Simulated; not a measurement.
**Rh in [Kr] 4d8 5s1: an all-electron calculation**

Aim: the levels, the sizes of the orbitals and the parts of the energy of neutral rhodium.

Program: a radial shooting solver on a logarithmic mesh, Libxc functionals. Level of theory: non-relativistic Kohn-Sham, PBE, spin-polarised, spherical densities, point nucleus; open shells are filled with parallel spins first. These are calculated values, not measurements, unless marked.

### 1 The system

- element: rhodium (Z = 45)
- charge: 0
- electrons: 45
- configuration: [Kr] 4d8 5s1

The outer shells:

Rh
```
[Kr] core
4d [↑↓][↑↓][↑↓][↑ ][↑ ]
5s [↑ ]
```

### 2 The run

Settings of this run:

```text
Z 45
configuration [Kr] 4d8 5s1
relativity non-relativistic
functional pbe,pbe
spin polarised
nucleus point
```

On the command line:

```
$ python run_ks.py task.json out
```

This one command runs every case of the session in turn.

**Question.** What will this run give?

As calculated:

```
                        quantity                   value
                    total energy     -4687.64327 hartree
exchange-correlation share of it                  2.89 %
                            −T/E                  0.9996
          highest occupied level        5s up, -4.366 eV
    most extended occupied level  5s up, <r> = 3.39 bohr
 radius at density 0.001 e/bohr³               4.42 bohr
    maxima of the radial density                       4
         ionisation energy, NIST         7.459 (exp.) eV
```

The radial density shows 4 maxima for 5 occupied principal shells; where shells overlap, one shows as a shoulder or not at all. The ratio −T/E is 0.9996; for a non-relativistic Coulomb system it is 1 up to the kinetic part of correlation. The top level binds by 4.366 eV, 59 % of the NIST ionisation energy of 7.459 eV; the potential of a semilocal functional falls off too fast, so its top eigenvalue is too shallow. Relativity is left out here, which matters for elements this heavy. Open shells are spherical and high-spin; term and fine-structure splittings are not resolved.

**Sources of the measured values.**

From NIST: ionisation energy of Rh 7.4589 eV.

Time and hardware: the run behind this needed 0.16 s of wall time on one thread of Arm Neoverse V2. The host was shared with other jobs.
